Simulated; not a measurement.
# Nd2Hf2F: from a guess to a relaxed structure, part 2 of 4

The task: take a trial cell of Nd2Hf2F to zero force and stress.

DFT PBE, scalar-relativistic, plane waves, PAW; 4f electrons in the core of a trivalent norm-conserving potential. Earlier steps stand in the parts before.

**3. Rough relaxation on the coarse mesh**

Contents of input.yaml:

```yaml
crystal:
  lattice:
    - [4.42138561, 0.0, 0.0]
    - [0.0, 4.42138561, 0.0]
    - [0.0, 0.0, 6.07067572]
  atoms:
    - { symbol: Nd, position: [0.5, 0.0, 0.5] }
    - { symbol: Nd, position: [0.0, 0.5, 0.5] }
    - { symbol: Hf, position: [0.5, 0.5, 0.80279011] }
    - { symbol: Hf, position: [0.5, 0.5, 0.19720989] }
    - { symbol: F, position: [0.0, 0.0, 0.0] }
basis:
  ecutwfc: 660
kpoints:
  mp_grid: { grid: [4, 4, 4] }
hamiltonian:
  xc: pbe
  pseudopotentials:
    kind: paw
    paw: { Nd: "pseudopotentials/pbe/nc/lanthanide_3plus/Nd.nc.paw" }
scf:
  occupations: { method: gaussian, width: 0.1 }
  lower_state_search: "off"
output:
  forces: true
  stress: true
  eigenvalues: true
relax:
  adjacent_minimum: "off"
  f_tol: 0.04
  max_steps: 70
  cell: { stress_tol: 0.4 }
```

Command:

```
> dft run input.yaml --threads 1 --pin off --max-ram 2560MiB --backend cpu --events-out ev --progress --plain --runs-dir out
```

The program printed:

```text
Warning: RAYON_NUM_THREADS=1 ignored (pool sized by the plan → 1); use --threads N
Nd: read from a norm-conserving record beside PAW files; such a site has no one-centre terms, and under a hybrid no exact exchange with its core (scaled_semilocal), whatever hamiltonian.pseudopotentials.frozen_core_exchange says
Engine: dft, x86_64-unknown-linux-gnu
Pseudopotentials: kind: paw
Pseudopotential: Nd, nc, valence charge 11, recommended cutoff 653.07327 eV (normal), <dir>
Pseudopotential: Hf, paw, valence charge 26, recommended cutoff 420 eV (normal), Hf.paw
Pseudopotential: F, paw, valence charge 7, recommended cutoff 420 eV (normal), F.paw
Functional definition: PBE
  parameter kappa = 0.804
  parameter beta = 0.06672455060314922
  exchange = pbe_x(kappa = kappa, mu = beta*pi^2/3)
  correlation = pbe_c(beta = beta)
Crystal: 5 atoms, lattice volume = 118.674 Å³
Basis set: ecut = 660 eV, 4581 PW (Γ), exchange–correlation on 80×80×108 points (8 copies of the dense FFT grid, shifted against one another)
Bands: 49, of which v1, the nominal top of the filled ones, is band 41 counted from 1 (40 counted from 0)
Symmetry: 16 space group operations
Space group: P4/mmm (ITA 123), of the structure as read, at distance tolerance 4.9e-5 Å
k-points: 18 of 64
Non-local potential: Nd, projectors of the file, l = 0: 2, l = 1: 2, l = 2: 2, l = 3: 1
Non-local potential: Hf, projectors of the file, l = 0: 3, l = 1: 2, l = 2: 2, l = 3: 3
Non-local potential: F, projectors of the file, l = 0: 2, l = 1: 2, l = 2: 1
PAW form: soft (Blöchl's): semilocal exchange-correlation on the pseudo side does not see the compensation charge
PAW one-centre angular grid: Hf, 590 points (default); XC on 64 Gauss nodes
PAW one-centre angular grid: F, 110 points (default); XC on 64 Gauss nodes
Initial density: superposition of atomic densities (chi_scale 0.1, normalization cell, long waves kept (reshape's long-wave potential 0.32 eV rms))
Initial wavefunctions: pseudopotential atomic-orbital guess
Functional: x = pbe(κ = 0.804, μ = 0.2195149727645171), c = pbe(β = 0.06672455060314922)
SCF iter   1: F=—  HF=-34408.116564 eV  |F-HF|=—  |Δ(HF+E_count)|=         —  Δρ=4.54e-1  dr2=4.74e2  ethr=3.10e-3  ⟨swp⟩=6.4  Hψ=3106  notcnv=0
preconditioner: auto → Kerker (q_TF=auto, 2.560 Å⁻¹)  [metal: Δε(μ)=0.080 eV  Ē_g=13.249 eV  σ=0.100 eV  W_gap=0.37  n_scr=36 (ndim 8)  ℏωp=26.6 eV  f_vac=0.000  D(μ)=3.32/eV (n_scr^D=20)]
SCF iter   2: F=—  HF=-34335.185324 eV  |F-HF|=—  |Δ(HF+E_count)|=    7.29e1  Δρ=2.35e-1  dr2=4.81e1  ethr=3.10e-3  ⟨swp⟩=8.7  Hψ=5457  notcnv=0  defer=41
SCF iter   3: F=—  HF=-34325.580077 eV  |F-HF|=—  |Δ(HF+E_count)|=    9.61e0  Δρ=5.93e-2  dr2=1.23e1  ethr=3.10e-3  ⟨swp⟩=5.6  Hψ=2743  notcnv=0  defer=38
SCF iter   4: F=—  HF=-34323.791798 eV  |F-HF|=—  |Δ(HF+E_count)|=    1.79e0  Δρ=6.67e-2  dr2=1.22e1  ethr=3.10e-3  ⟨swp⟩=4.2  Hψ=2049  notcnv=0  defer=36
SCF iter   5: F=—  HF=-34322.571561 eV  |F-HF|=—  |Δ(HF+E_count)|=    1.22e0  Δρ=2.90e-2  dr2=9.16e-1  ethr=3.10e-3  ⟨swp⟩=4.9  Hψ=2167  notcnv=0  defer=32
SCF iter   6: F=—  HF=-34322.328796 eV  |F-HF|=—  |Δ(HF+E_count)|=   2.43e-1  Δρ=8.67e-3  dr2=1.23e-1  ethr=1.13e-3  ⟨swp⟩=3.3  Hψ=1797  notcnv=0  defer=34
SCF iter   7: F=—  HF=-34322.425220 eV  |F-HF|=—  |Δ(HF+E_count)|=   9.64e-2  Δρ=2.66e-2  dr2=7.30e-1  ethr=1.51e-4  ⟨swp⟩=3.6  Hψ=1799  notcnv=0  defer=34  recentre
SCF iter   8: F=—  HF=-34322.317504 eV  |F-HF|=—  |Δ(HF+E_count)|=   1.08e-1  Δρ=1.74e-3  dr2=6.74e-3  ethr=1.51e-4  ⟨swp⟩=3.1  Hψ=1756  notcnv=0  defer=34
SCF iter   9: F=—  HF=-34322.316930 eV  |F-HF|=—  |Δ(HF+E_count)|=   5.74e-4  Δρ=1.73e-3  dr2=3.27e-3  ethr=8.32e-6  ⟨swp⟩=2.6  Hψ=1534  notcnv=0  defer=33
SCF iter  10: F=—  HF=-34322.316512 eV  |F-HF|=—  |Δ(HF+E_count)|=   4.17e-4  Δρ=6.15e-4  dr2=5.88e-4  ethr=4.04e-6  ⟨swp⟩=2.0  Hψ=1305  notcnv=0  defer=33
SCF iter  11: F=—  HF=-34322.316435 eV  |F-HF|=—  |Δ(HF+E_count)|=   7.74e-5  Δρ=2.62e-4  dr2=1.19e-4  ethr=7.26e-7  ⟨swp⟩=1.9  Hψ=910  notcnv=0  defer=33
SCF iter  12: F=—  HF=-34322.316420 eV  |F-HF|=—  |Δ(HF+E_count)|=   1.55e-5  Δρ=4.20e-5  dr2=3.17e-6  ethr=1.46e-7  ⟨swp⟩=2.1  Hψ=1001  notcnv=0  defer=33
SCF iter  13: F=—  HF=-34322.316441 eV  |F-HF|=—  |Δ(HF+E_count)|=   2.15e-5  Δρ=6.99e-6  dr2=7.39e-8  ethr=1.23e-10  ⟨swp⟩=14.6  Hψ=5417  notcnv=0
SCF iter  14: F=-34322.316441 eV  HF=-34322.316441 eV  |F-HF|=2.55e-8  |Δ(HF+E_count)|=   1.35e-8  Δρ=4.69e-6  dr2=3.07e-8  ethr=9.12e-11  ⟨swp⟩=3.0  Hψ=3399  notcnv=0
SCF 1 converged in 14 iterations: F = -34322.316441 eV  dr2 = 3.07e-8
relax step   1: F+E_penalty+E_count = -34322.31644102 eV  Δ(F+E_penalty+E_count) = +0.000e0 eV  max|allowed force component| = 5.501e-1 eV/Å  Δτ_max = 0.0000 Å  P = +12.222 GPa  Ω = 118.674 Å³  (14 SCF iters, dr2 threshold 1.00e-7 eV, accepted)
Crystal: 5 atoms, lattice volume = 131.049 Å³
Basis set: ecut = 660 eV, 5063 PW (Γ), exchange–correlation on 80×80×108 points (8 copies of the dense FFT grid, shifted against one another)
Initial density: handed on by an earlier stage of this run
Initial wavefunctions: those handed on with the density
SCF iter   1: F=—  HF=-34323.729371 eV  |F-HF|=—  |Δ(HF+E_count)|=         —  Δρ=3.16e-2  dr2=2.87e0  ethr=3.10e-3  ⟨swp⟩=8.7  Hψ=3645  notcnv=0
preconditioner: auto → Kerker (q_TF=auto, 2.518 Å⁻¹)  [metal: Δε(μ)=0.002 eV  Ē_g=12.110 eV  σ=0.100 eV  W_gap=0.01  n_scr=36 (ndim 8)  ℏωp=25.3 eV  f_vac=0.000  D(μ)=5.99/eV (n_scr^D=48)]
SCF iter   2: F=—  HF=-34323.358074 eV  |F-HF|=—  |Δ(HF+E_count)|=   3.71e-1  Δρ=1.26e-2  dr2=9.82e-1  ethr=3.10e-3  ⟨swp⟩=2.0  Hψ=1288  notcnv=0  defer=18
SCF iter   3: F=—  HF=-34323.160300 eV  |F-HF|=—  |Δ(HF+E_count)|=   1.98e-1  Δρ=5.15e-3  dr2=1.69e-1  ethr=1.21e-3  ⟨swp⟩=2.2  Hψ=1150  notcnv=0  defer=39
SCF iter   4: F=—  HF=-34323.117053 eV  |F-HF|=—  |Δ(HF+E_count)|=   4.32e-2  Δρ=2.21e-3  dr2=1.20e-2  ethr=2.09e-4  ⟨swp⟩=2.0  Hψ=1116  notcnv=0  defer=39
SCF iter   5: F=—  HF=-34323.120121 eV  |F-HF|=—  |Δ(HF+E_count)|=   3.07e-3  Δρ=1.60e-3  dr2=4.06e-3  ethr=1.49e-5  ⟨swp⟩=2.2  Hψ=1774  notcnv=0  defer=36
SCF iter   6: F=—  HF=-34323.116201 eV  |F-HF|=—  |Δ(HF+E_count)|=   3.92e-3  Δρ=4.18e-4  dr2=1.78e-4  ethr=5.02e-6  ⟨swp⟩=2.0  Hψ=1573  notcnv=0  defer=36
SCF iter   7: F=—  HF=-34323.116347 eV  |F-HF|=—  |Δ(HF+E_count)|=   1.46e-4  Δρ=1.32e-4  dr2=2.45e-5  ethr=2.19e-7  ⟨swp⟩=2.0  Hψ=1396  notcnv=0  defer=36
SCF iter   8: F=—  HF=-34323.116359 eV  |F-HF|=—  |Δ(HF+E_count)|=   1.23e-5  Δρ=4.43e-5  dr2=2.60e-6  ethr=3.03e-8  ⟨swp⟩=2.0  Hψ=1575  notcnv=0  defer=36
SCF iter   9: F=-34323.116360 eV  HF=-34323.116360 eV  |F-HF|=1.15e-8  |Δ(HF+E_count)|=   4.09e-7  Δρ=1.01e-5  dr2=1.72e-7  ethr=6.17e-10  ⟨swp⟩=11.4  Hψ=4485  notcnv=0
SCF 2 converged in 9 iterations: F = -34323.116360 eV  dr2 = 1.72e-7
relax step   2: F+E_penalty+E_count = -34323.11635979 eV  Δ(F+E_penalty+E_count) = -7.999e-1 eV  max|allowed force component| = 3.494e-1 eV/Å  Δτ_max = 0.0076 Å  P = +6.481 GPa  Ω = 131.049 Å³  energy of the carried Pulay correction = -2.636e-4 eV  (9 SCF iters, dr2 threshold 5.00e-7 eV, accepted)
Crystal: 5 atoms, lattice volume = 139.984 Å³
Basis set: ecut = 660 eV, 5407 PW (Γ), exchange–correlation on 80×80×108 points (8 copies of the dense FFT grid, shifted against one another)
iter 1 solved again at ethr=1.67e-3 eV; its pass at ethr=3.10e-3 eV (dr2=1.35e0 eV) is discarded
SCF iter   1: F=—  HF=-34323.805284 eV  |F-HF|=—  |Δ(HF+E_count)|=         —  Δρ=2.24e-2  dr2=1.35e0  ethr=1.67e-3  ⟨swp⟩=1.1  Hψ=4670  notcnv=0
preconditioner: auto → Kerker (q_TF=auto, 2.491 Å⁻¹)  [metal: Δε(μ)=0.068 eV  Ē_g=11.972 eV  σ=0.100 eV  W_gap=0.35  n_scr=36 (ndim 8)  ℏωp=24.5 eV  f_vac=0.001  D(μ)=6.75/eV (n_scr^D=58)]
SCF iter   2: F=—  HF=-34323.631710 eV  |F-HF|=—  |Δ(HF+E_count)|=   1.74e-1  Δρ=8.62e-3  dr2=4.47e-1  ethr=1.67e-3  ⟨swp⟩=2.0  Hψ=1168  notcnv=0
SCF iter   3: F=—  HF=-34323.545567 eV  |F-HF|=—  |Δ(HF+E_count)|=   8.61e-2  Δρ=3.24e-3  dr2=7.21e-2  ethr=5.52e-4  ⟨swp⟩=2.0  Hψ=1119  notcnv=0  defer=12
SCF iter   4: F=—  HF=-34323.528297 eV  |F-HF|=—  |Δ(HF+E_count)|=   1.73e-2  Δρ=1.43e-3  dr2=6.21e-3  ethr=8.90e-5  ⟨swp⟩=2.0  Hψ=1022  notcnv=0  defer=12
SCF iter   5: F=—  HF=-34323.529420 eV  |F-HF|=—  |Δ(HF+E_count)|=   1.12e-3  Δρ=1.11e-3  dr2=2.38e-3  ethr=7.67e-6  ⟨swp⟩=2.1  Hψ=1613  notcnv=0  defer=14
SCF iter   6: F=—  HF=-34323.527394 eV  |F-HF|=—  |Δ(HF+E_count)|=   2.03e-3  Δρ=2.98e-4  dr2=1.04e-4  ethr=2.93e-6  ⟨swp⟩=2.0  Hψ=1576  notcnv=0  defer=14
SCF iter   7: F=—  HF=-34323.527437 eV  |F-HF|=—  |Δ(HF+E_count)|=   4.24e-5  Δρ=8.16e-5  dr2=1.18e-5  ethr=1.29e-7  ⟨swp⟩=2.0  Hψ=1607  notcnv=0  defer=27
SCF iter   8: F=—  HF=-34323.527445 eV  |F-HF|=—  |Δ(HF+E_count)|=   8.31e-6  Δρ=2.26e-5  dr2=8.27e-7  ethr=1.46e-8  ⟨swp⟩=2.2  Hψ=1233  notcnv=0  defer=29
SCF iter   9: F=-34323.527445 eV  HF=-34323.527445 eV  |F-HF|=2.67e-8  |Δ(HF+E_count)|=   7.50e-8  Δρ=5.81e-6  dr2=1.03e-7  ethr=6.17e-10  ⟨swp⟩=10.7  Hψ=4250  notcnv=0
SCF 3 converged in 9 iterations: F = -34323.527445 eV  dr2 = 1.03e-7
relax step   3: F+E_penalty+E_count = -34323.52744497 eV  Δ(F+E_penalty+E_count) = -4.111e-1 eV  max|allowed force component| = 1.028e-1 eV/Å  Δτ_max = 0.0028 Å  P = +3.341 GPa  Ω = 139.984 Å³  energy of the carried Pulay correction = -4.384e-4 eV  (9 SCF iters, dr2 threshold 5.00e-7 eV, accepted)
[... from here on, the SCF cycles and remarks between the steps are left out ...]
relax step   4: F+E_penalty+E_count = -34323.79965755 eV  Δ(F+E_penalty+E_count) = -2.722e-1 eV  max|allowed force component| = 9.642e-2 eV/Å  Δτ_max = 0.0216 Å  P = +1.485 GPa  Ω = 144.898 Å³  energy of the carried Pulay correction = -5.295e-4 eV  (9 SCF iters, dr2 threshold 5.00e-7 eV, accepted)
relax step   5: F+E_penalty+E_count = -34324.01404170 eV  Δ(F+E_penalty+E_count) = -2.144e-1 eV  max|allowed force component| = 5.043e-2 eV/Å  Δτ_max = 0.0140 Å  P = +0.221 GPa  Ω = 147.055 Å³  energy of the carried Pulay correction = -5.685e-4 eV  (8 SCF iters, dr2 threshold 5.00e-7 eV, accepted)
relax step   6: F+E_penalty+E_count = -34324.19609279 eV  Δ(F+E_penalty+E_count) = -1.821e-1 eV  max|allowed force component| = 3.141e-3 eV/Å  Δτ_max = 0.0131 Å  P = -0.395 GPa  Ω = 146.242 Å³  energy of the carried Pulay correction = -5.538e-4 eV  (9 SCF iters, dr2 threshold 5.00e-7 eV, accepted)
relax step   7: F+E_penalty+E_count = -34324.32726311 eV  Δ(F+E_penalty+E_count) = -1.312e-1 eV  max|allowed force component| = 1.376e-1 eV/Å  Δτ_max = 0.0258 Å  P = -0.818 GPa  Ω = 143.136 Å³  energy of the carried Pulay correction = -4.972e-4 eV  (10 SCF iters, dr2 threshold 5.00e-7 eV, accepted)
relax step   8: F+E_penalty+E_count = -34324.35416281 eV  Δ(F+E_penalty+E_count) = -2.690e-2 eV  max|allowed force component| = 5.874e-2 eV/Å  Δτ_max = 0.0048 Å  P = +0.189 GPa  Ω = 138.540 Å³  energy of the carried Pulay correction = -4.110e-4 eV  (12 SCF iters, dr2 threshold 5.00e-7 eV, accepted)
relax step   9: F+E_penalty+E_count = -34324.35538868 eV  Δ(F+E_penalty+E_count) = -1.226e-3 eV  max|allowed force component| = 1.635e-2 eV/Å  Δτ_max = 0.0077 Å  P = -0.164 GPa  Ω = 139.438 Å³  energy of the carried Pulay correction = -4.281e-4 eV  (8 SCF iters, dr2 threshold 5.00e-7 eV, accepted)
relax step  10: F+E_penalty+E_count = -34324.44477552 eV  Δ(F+E_penalty+E_count) = -8.939e-2 eV  max|allowed force component| = 1.349e-2 eV/Å  Δτ_max = 0.0000 Å  P = +0.521 GPa  Ω = 139.438 Å³  stress off target by 1.49e0 GPa  SCF on the basis re-selected at this cell (its energy is not comparable with the rows above)  (8 SCF iters)
relax step  11: F+E_penalty+E_count = -34324.45748005 eV  Δ(F+E_penalty+E_count) = -1.270e-2 eV  max|allowed force component| = 6.528e-3 eV/Å  Δτ_max = 0.0096 Å  P = +0.052 GPa  Ω = 140.704 Å³  energy of the carried Pulay correction = -2.010e-5 eV  (8 SCF iters, dr2 threshold 5.00e-7 eV, accepted)
iter 1 solved again at ethr=1.52e-7 eV; its pass at ethr=3.10e-3 eV (dr2=1.23e-4 eV) is discarded
SCF iter   1: F=—  HF=-34324.457338 eV  |F-HF|=—  |Δ(HF+E_count)|=         —  Δρ=1.86e-5  dr2=2.57e-7  ethr=1.52e-7  ⟨swp⟩=4.1  Hψ=5515  notcnv=0
preconditioner: auto → Kerker (q_TF=auto, 2.488 Å⁻¹)  [metal: Δε(μ)=0.042 eV  Ē_g=12.223 eV  σ=0.100 eV  W_gap=0.23  n_scr=38 (ndim 8)  ℏωp=24.4 eV  f_vac=0.001  D(μ)=8.57/eV (n_scr^D=76)]
SCF iter   2: F=—  HF=-34324.457494 eV  |F-HF|=—  |Δ(HF+E_count)|=   1.57e-4  Δρ=9.69e-6  dr2=4.36e-8  ethr=3.18e-10  ⟨swp⟩=2.5  Hψ=1631  notcnv=0
SCF iter   3: F=—  HF=-34324.457496 eV  |F-HF|=—  |Δ(HF+E_count)|=   1.34e-6  Δρ=4.91e-6  dr2=3.52e-8  ethr=5.39e-11  ⟨swp⟩=2.0  Hψ=1202  notcnv=0
SCF iter   4: F=—  HF=-34324.457496 eV  |F-HF|=—  |Δ(HF+E_count)|=   2.96e-7  Δρ=1.79e-6  dr2=6.54e-9  ethr=4.34e-11  ⟨swp⟩=3.0  Hψ=1705  notcnv=0
iter 5 did not close the SCF: its close was put off for the readings that it lacked (scf_convergence_deferred on its scf_iter line)
SCF iter   5: F=-34324.457496 eV  HF=-34324.457496 eV  |F-HF|=1.65e-8  |Δ(HF+E_count)|=   3.23e-8  Δρ=1.05e-6  dr2=1.19e-9  ethr=8.07e-12  ⟨swp⟩=2.0  Hψ=1221  notcnv=0
SCF iter   6: F=-34324.457496 eV  HF=-34324.457496 eV  |F-HF|=8.00e-11  |Δ(HF+E_count)|=   1.72e-8  Δρ=2.82e-7  dr2=2.35e-10  ethr=1.47e-12  ⟨swp⟩=3.3  Hψ=3413  notcnv=0
SCF 12 converged in 6 iterations: F = -34324.457496 eV  dr2 = 2.35e-10
relax step  12: F+E_penalty+E_count = -34324.45749597 eV  Δ(F+E_penalty+E_count) = -1.592e-5 eV  max|allowed force component| = 5.967e-3 eV/Å  Δτ_max = 0.0000 Å  P = +0.050 GPa  Ω = 140.704 Å³  stress off target by 2.17e-1 GPa  SCF on the basis re-selected at this cell (its energy is not comparable with the rows above)  (6 SCF iters)
basis re-selected at this cell: Δ(F+E_penalty+E_count) = -1.592e-5 eV, ΔP = -0.001 GPa vs the last step (what re-selecting the basis moved, of the pressure what is left beyond the Pulay correction that the steps carried, after the strain that the cell walked since its last selection, with what the two solves' SCF thresholds leave and, on support functions, any second-order correction that the steps lacked; it is no measure of the basis error at this ecutwfc). This SCF's stress stands 2.17e-1 GPa from its target on what of the cell is left free (relax.cell.stress_tol is 4.00e-1 GPa) and its largest allowed force component is 5.97e-3 eV/Å (relax.f_tol is 4.00e-2 eV/Å): within both
SCF converged after 6 iterations
Free energy (F): -34324.457496 eV
Harris-Foulkes:  -34324.457496 eV  (|F-HF|=8.00e-11)
Internal energy: -34324.414660 eV  (E = F + TS)
E sigma→0 (E₀):  -34324.436078 eV
Entropy (-TS):   -0.042836 eV (-8.567 meV/atom)
Fermi energy:    11.312347 eV
--- Per-component energies (eV) ---
  E_band       = -537.408858
  E_kinetic    = 1537.472377
  E_local      = -15064.572194  (includes V_loc(G=0)·N_el)
  E_nonlocal   = -2311.086448
  E_hartree    = 6754.565774
  E_xc         = -1187.082253
  E_vxc        = -991.829982  (∫ρ·V_xc dr)
  E_paw        = -14052.829176  (= ΣΔE_a)
  E_vpaw       = 2783.474859  (= ΣTr[D̂ρ^β])
  E_aug_tail   = 0.000297  (compensation charges beyond the density's cutoff)
  E_ewald      = -10000.883038
  E_smearing   = -0.042836  (= −TS)
  E_closure    = -0.000000  (closes the sum)
  Σ components = -34324.457496   (vs F -34324.457496, Δ=0.00e0)
--- Forces (eV/Å), atoms counted from 1 ---
  atom   1  Nd     0.00000000     0.00000000     0.00000000
  atom   2  Nd     0.00000000    -0.00000000     0.00000000
  atom   3  Hf     0.00000000     0.00000000     0.00596652
  atom   4  Hf     0.00000000     0.00000000    -0.00596652
  atom   5  F      0.00000000    -0.00000000     0.00000000
  max |Σ_I F_I| component: 8.68e-30 eV/Å
--- Stress (GPa, compression-positive) ---
       -0.032632       0.000000       0.000000
        0.000000      -0.032632       0.000000
        0.000000       0.000000       0.216520
  P = ⅓ Tr σ = 0.0504 GPa (0.504 kbar)
--- Band table (eV; the first three rows and the last of 18) ---
  k-point 0: bands = ["-51.8132", "-51.7962", "-26.3179", "-25.4242", "-20.4818", "-20.4818", "-20.4509", "-20.4509", "-20.3805", "-20.0867", "-10.7465", "-8.4793", "-8.4793", "-7.4077", "-6.4840", "-5.8746", "-5.8746", "-1.8623", "-1.8623", "-1.8618", "-1.8618", "-1.8006", "-1.7951", "-1.7884", "-1.7795", "-1.7542", "-1.7542", "-1.7486", "-1.7360", "-1.7360", "-1.7150", "6.9324", "7.3089", "7.5331", "7.5331", "8.1926", "9.7502", "10.1288", "10.3598", "10.5922", "10.7121", "10.7121", "11.2244", "11.7084", "12.1435", "12.1435", "13.3684", "13.4477", "13.4621"]
  k-point 1: bands = ["-51.8132", "-51.7962", "-26.3179", "-25.4242", "-20.4816", "-20.4816", "-20.4511", "-20.4511", "-20.3845", "-20.0826", "-10.7466", "-8.4792", "-8.4792", "-7.4088", "-6.4840", "-5.8746", "-5.8746", "-1.8624", "-1.8624", "-1.8617", "-1.8617", "-1.8005", "-1.7952", "-1.7873", "-1.7807", "-1.7552", "-1.7552", "-1.7482", "-1.7349", "-1.7349", "-1.7154", "6.9807", "7.4502", "7.5324", "7.5324", "8.2737", "9.4016", "10.0684", "10.1313", "10.5460", "10.5460", "10.7226", "11.0704", "11.5023", "12.6226", "12.6226", "13.2280", "13.6076", "13.7384"]
  k-point 2: bands = ["-51.8132", "-51.7962", "-26.3178", "-25.4242", "-20.4814", "-20.4814", "-20.4513", "-20.4513", "-20.3883", "-20.0786", "-10.7466", "-8.4792", "-8.4792", "-7.4100", "-6.4841", "-5.8746", "-5.8746", "-1.8625", "-1.8625", "-1.8616", "-1.8616", "-1.8004", "-1.7952", "-1.7855", "-1.7825", "-1.7561", "-1.7561", "-1.7477", "-1.7339", "-1.7339", "-1.7159", "6.9829", "7.5316", "7.5316", "7.8879", "8.1502", "8.9047", "10.0711", "10.1339", "10.4223", "10.4223", "10.8068", "11.0338", "11.1199", "13.1557", "13.4694", "13.4694", "13.6850", "13.8422"]
  k-point 17: bands = ["-51.8126", "-51.7956", "-25.8637", "-25.8637", "-20.5001", "-20.5001", "-20.4654", "-20.4654", "-20.3823", "-20.0851", "-10.7312", "-9.0406", "-8.9749", "-6.9202", "-6.9202", "-5.5422", "-5.5274", "-1.8626", "-1.8626", "-1.8623", "-1.8623", "-1.8013", "-1.7955", "-1.7857", "-1.7792", "-1.7557", "-1.7557", "-1.7465", "-1.7369", "-1.7369", "-1.7136", "7.1256", "7.1256", "7.6361", "8.1030", "9.5512", "10.6767", "10.6767", "11.7718", "11.7718", "11.9458", "11.9458", "11.9925", "12.0932", "12.7193", "13.1805", "13.4276", "13.7484", "13.8777"]
--- Relaxed structure (10 steps of the walk, 10 accepted, 2 SCFs on fresh bases) ---
  F+E_penalty+E_count = -34324.45749597 eV   max|allowed force component| = 5.967e-3 eV/Å   (the final SCF, on the basis selected at the relaxed cell)
  cell:  # Å, volume = 140.7040 Å³
    - [4.161608585838475, 2.425915341201313e-33, 0.0]
    - [2.425915341201313e-33, 4.161608585838475, 0.0]
    - [0.0, 0.0, 8.124260608368955]
  atoms:
    - { symbol: Nd, position: [0.5, 6.806159434044614e-36, 0.49999999999999994] }
    - { symbol: Nd, position: [6.853802550082916e-35, 0.5, 0.49999999999999994] }
    - { symbol: Hf, position: [0.5, 0.5, 0.8131004034072751] }
    - { symbol: Hf, position: [0.5, 0.5, 0.1868995965927249] }
    - { symbol: F, position: [-2.3345126858772993e-35, -8.167391320853526e-36, 0.0] }
```

It took 3.6 min on 1 thread of Intel Xeon at 2.70GHz, shared host; peak memory 0.57 GiB.

Step by step:

| step | energy from step 1 (eV/cell) | largest force component (eV/Å) | pressure (GPa) | volume (Å³) |
| --- | --- | --- | --- | --- |
| 1 | 0.0000 | 0.5501 | 12.22 | 118.67 |
| 2 | -0.7999 | 0.3494 | 6.48 | 131.05 |
| 3 | -1.2110 | 0.1028 | 3.34 | 139.98 |
| 4 | -1.4832 | 0.0964 | 1.48 | 144.90 |
| 5 | -1.6976 | 0.0504 | 0.22 | 147.06 |
| 6 | -1.8797 | 0.0031 | -0.40 | 146.24 |
| 7 | -2.0108 | 0.1376 | -0.82 | 143.14 |
| 8 | -2.0377 | 0.0587 | 0.19 | 138.54 |
| 9 | -2.0389 | 0.0164 | -0.16 | 139.44 |
| 10 | -2.1283 | 0.0135 | 0.52 | 139.44 |
| 11 | -2.1410 | 0.0065 | 0.05 | 140.70 |
| 12 | -2.1411 | 0.0060 | 0.05 | 140.70 |

Step 1 is the start. Steps 10, 12 each repeat the geometry before them on a plane-wave basis chosen anew, so the energy can jump there without any move.

|  | before | after | change |
| --- | --- | --- | --- |
| a (Å) | 4.421 | 4.162 | -5.9 % |
| b (Å) | 4.421 | 4.162 | -5.9 % |
| c (Å) | 6.071 | 8.124 | +33.8 % |
| volume (Å³/atom) | 23.73 | 28.14 | +18.6 % |
| shortest distance (Å) | 2.394 | 2.943 | +22.9 % |
| space group (0.01 Å) | P4/mmm | P4/mmm | same |

The run keeps the 16 symmetry operations of the start, so it could not have lowered the symmetry.

(Part 2 of 4 ends here.)
